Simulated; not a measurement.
# Cl2FH3OSi2: Born-Oppenheimer dynamics

Aim: follow Cl2FH3OSi2 for 50 steps with a Nosé-Hoover thermostat (500 K) and see how far bonds stretch and how energy moves between motion and potential.

The runs use an electronic-structure code, Gaussian basis; revPBE/6-31G*.

## Step 1: The geometry

The structure was relaxed beforehand with PBE0-D4 in a triple-zeta def2 set.

9 atoms, charge 0, spin multiplicity 1.

Atoms are counted from 1 here; the program's logs count them from 0.

Bond lengths: O1–Si2 1.635 Å, O1–H7 0.960 Å, Si2–Cl3 2.054 Å, Si2–Si4 2.348 Å, Si2–H8 1.478 Å, Si4–F5 1.593 Å, Si4–Cl6 2.054 Å, Si4–H9 1.481 Å. Angles: Si2–O1–H7 117.6°, O1–Si2–Cl3 112.1°, O1–Si2–Si4 109.0°, O1–Si2–H8 106.1°, Cl3–Si2–Si4 105.6°, Cl3–Si2–H8 108.5°, Si4–Si2–H8 115.7°, Si2–Si4–F5 111.6°, Si2–Si4–Cl6 104.9°, Si2–Si4–H9 116.7°, F5–Si4–Cl6 108.6°, F5–Si4–H9 107.4°, Cl6–Si4–H9 107.4°.

Coordinates:

```
O    -0.9932    1.6996    0.4601
Si    0.4338    0.9024    0.4103
Cl    1.6435    1.5765   -1.1071
Si    0.0286   -1.3616   -0.0635
F     1.3494   -2.1035   -0.5564
Cl   -1.3264   -1.3436   -1.6077
H    -1.5945    1.5829   -0.2793
H     1.1025    1.1775    1.6990
H    -0.5551   -2.1764    1.0273
```

## Step 2: Dynamics

The input, in.yaml:

```yaml
crystal:
  periodic: [false, false, false]
  atoms:
    - {symbol: O, position_ang: [-0.993191, 1.699581, 0.460124]}
    - {symbol: Si, position_ang: [0.433829, 0.902397, 0.410349]}
    - {symbol: Cl, position_ang: [1.643452, 1.576524, -1.107053]}
    - {symbol: Si, position_ang: [0.028624, -1.361645, -0.063509]}
    - {symbol: F, position_ang: [1.349350, -2.103470, -0.556377]}
    - {symbol: Cl, position_ang: [-1.326436, -1.343647, -1.607669]}
    - {symbol: H, position_ang: [-1.594541, 1.582904, -0.279327]}
    - {symbol: H, position_ang: [1.102489, 1.177513, 1.698954]}
    - {symbol: H, position_ang: [-0.555075, -2.176357, 1.027308]}
basis:
  gaussian: {orbitals: "6-31G*"}
hamiltonian: {xc: {name: revPBE}}
md: {timestep: 2 fs, n_steps: 50, ensemble: nvt_nose_hoover, temperature: 500, initial_velocities: maxwell_boltzmann, seed: 221}
```

The run is started by

```bash
$ dft run in.yaml --threads 4 --pin off --events-out ev --progress --plain --max-ram 10444MiB
```

Output (excerpt; [...] marks lines left out):

```text
Functional definition: revPBE
  name "revPBE"
  cite "Zhang & Yang, Phys. Rev. Lett. 80, 890 (1998) doi:10.1103/PhysRevLett.80.890"
  cite "Perdew, Burke & Ernzerhof, Phys. Rev. Lett. 77, 3865 (1996) doi:10.1103/PhysRevLett.77.3865"
[...]
1257 factors; their error is unknown
[...]
mean field -45606.84377336 eV, -1676.0205952420 hartree, gradient 2.1e-5 eV, S^2 0.000000; 0 other end points of the search recorded, 0 dependent functions left out
[...]
reference -45606.84382295 eV, -1676.0205970643 hartree; 41, 41 occupied and 71, 71 virtual orbitals, 1257 factors
md step     0: t =     0.00 fs  T =   500.0 K  F+E_penalty+E_count = -45606.84377336 eV  E_kin = 0.452410 eV  conserved = -45606.39136337 eV  (28 SCF iters)
[...]
md step    12: t =    24.00 fs  T =   331.4 K  F+E_penalty+E_count = -45606.68998922 eV  E_kin = 0.299832 eV  conserved = -45606.39325998 eV  (30 SCF iters)
[...]
md step    24: t =    48.00 fs  T =   341.3 K  F+E_penalty+E_count = -45606.67782019 eV  E_kin = 0.308849 eV  conserved = -45606.38623605 eV  (30 SCF iters)
[...]
md step    36: t =    72.00 fs  T =   363.7 K  F+E_penalty+E_count = -45606.65251334 eV  E_kin = 0.329089 eV  conserved = -45606.37877351 eV  (30 SCF iters)
[...]
md step    48: t =    96.00 fs  T =   289.3 K  F+E_penalty+E_count = -45606.54369671 eV  E_kin = 0.261748 eV  conserved = -45606.37755478 eV  (29 SCF iters)
[...]
md step    49: t =    98.00 fs  T =   321.0 K  F+E_penalty+E_count = -45606.57917151 eV  E_kin = 0.290469 eV  conserved = -45606.38859775 eV  (30 SCF iters)
[...]
md step    50: t =   100.00 fs  T =   311.1 K  F+E_penalty+E_count = -45606.54884768 eV  E_kin = 0.281446 eV  conserved = -45606.37184682 eV  (30 SCF iters)
Total energy: -45606.54889708 eV, -1676.0097587385 hartree
Atom 0 at    -0.946601     1.620690     0.802080 Å, force     2.137722    -0.194987     1.309078 eV/Å
Atom 1 at     0.494980     0.789598     0.414133 Å, force    -0.458595     1.622566    -0.622753 eV/Å
Atom 2 at     1.427570     1.596060    -1.354040 Å, force    -0.423731    -0.437625     0.727037 eV/Å
Atom 3 at    -0.080661    -1.383731     0.093572 Å, force     0.830580    -0.459680    -2.351958 eV/Å
Atom 4 at     1.289591    -2.215360    -0.297890 Å, force    -0.444097    -0.017777     0.571622 eV/Å
Atom 5 at    -1.059609    -1.157133    -1.783745 Å, force    -0.217102    -0.226243     0.391650 eV/Å
Atom 6 at    -1.647777     1.609723     0.169808 Å, force    -1.176704    -0.111491    -1.275551 eV/Å
Atom 7 at     1.516742     1.002742     1.441627 Å, force     0.140067     0.249591     0.583729 eV/Å
Atom 8 at    -0.979832    -2.155702     0.932615 Å, force    -0.388139    -0.424353     0.667146 eV/Å
Dipole moment:    -0.314629    -0.100756     0.521646 e Å
```

Run time: 68 s. Hardware: 4 threads of Arm Neoverse V2, shared host.

## Step 3: Frames and traces

One row in 4; energies are counted from the first frame:

| time (fs) | T (K) | potential (meV) | conserved (meV) | Si2–Cl3 (Å) |
| --- | --- | --- | --- | --- |
| 0.0 | 500 | 0.0 | 0.00 | 2.054 |
| 8.0 | 420 | 71.3 | -1.34 | 2.005 |
| 16.0 | 354 | 131.3 | -1.86 | 2.015 |
| 24.0 | 331 | 153.8 | -1.90 | 2.078 |
| 32.0 | 246 | 237.0 | 1.00 | 2.148 |
| 40.0 | 260 | 229.3 | 1.98 | 2.186 |
| 48.0 | 341 | 166.0 | 5.13 | 2.180 |
| 56.0 | 381 | 144.4 | 8.71 | 2.139 |
| 64.0 | 409 | 133.9 | 10.56 | 2.080 |
| 72.0 | 364 | 191.3 | 12.59 | 2.036 |
| 80.0 | 238 | 319.4 | 15.10 | 2.030 |
| 88.0 | 301 | 273.1 | 12.93 | 2.070 |
| 96.0 | 289 | 300.1 | 13.81 | 2.130 |

Positions (Å) and forces (eV/Å) at 100.0 fs:

```xyz
9

O    -0.947    1.621    0.802    2.138   -0.195    1.309
Si    0.495    0.790    0.414   -0.459    1.623   -0.623
Cl    1.428    1.596   -1.354   -0.424   -0.438    0.727
Si   -0.081   -1.384    0.094    0.831   -0.460   -2.352
F     1.290   -2.215   -0.298   -0.444   -0.018    0.572
Cl   -1.060   -1.157   -1.784   -0.217   -0.226    0.392
H    -1.648    1.610    0.170   -1.177   -0.111   -1.276
H     1.517    1.003    1.442    0.140    0.250    0.584
H    -0.980   -2.156    0.933   -0.388   -0.424    0.667
```

## Step 4: Results

| quantity | value |
| --- | --- |
| length | 50 steps of 2.0 fs |
| temperature, first and last frame | 500, 311 K |
| temperature, second half | mean 344 K, from 238 to 440 K |
| swing of the potential | 319 meV |
| largest change of the conserved energy | 19.52 meV |
| range of Si2–Cl3 | 2.001 to 2.189 Å |

**Reading.** From 500 K at the start the temperature swings between 206 and 500 K: with 9 atoms it has no steady value yet; energy flows between kinetic and potential parts, and any thermostat adds or takes heat. The conserved energy moves by 19.52 meV, 6.1 % of the potential's swing. Si2–Cl3 swings most, by 0.19 Å; no bond breaks. A run of 100 fs gives no averages.
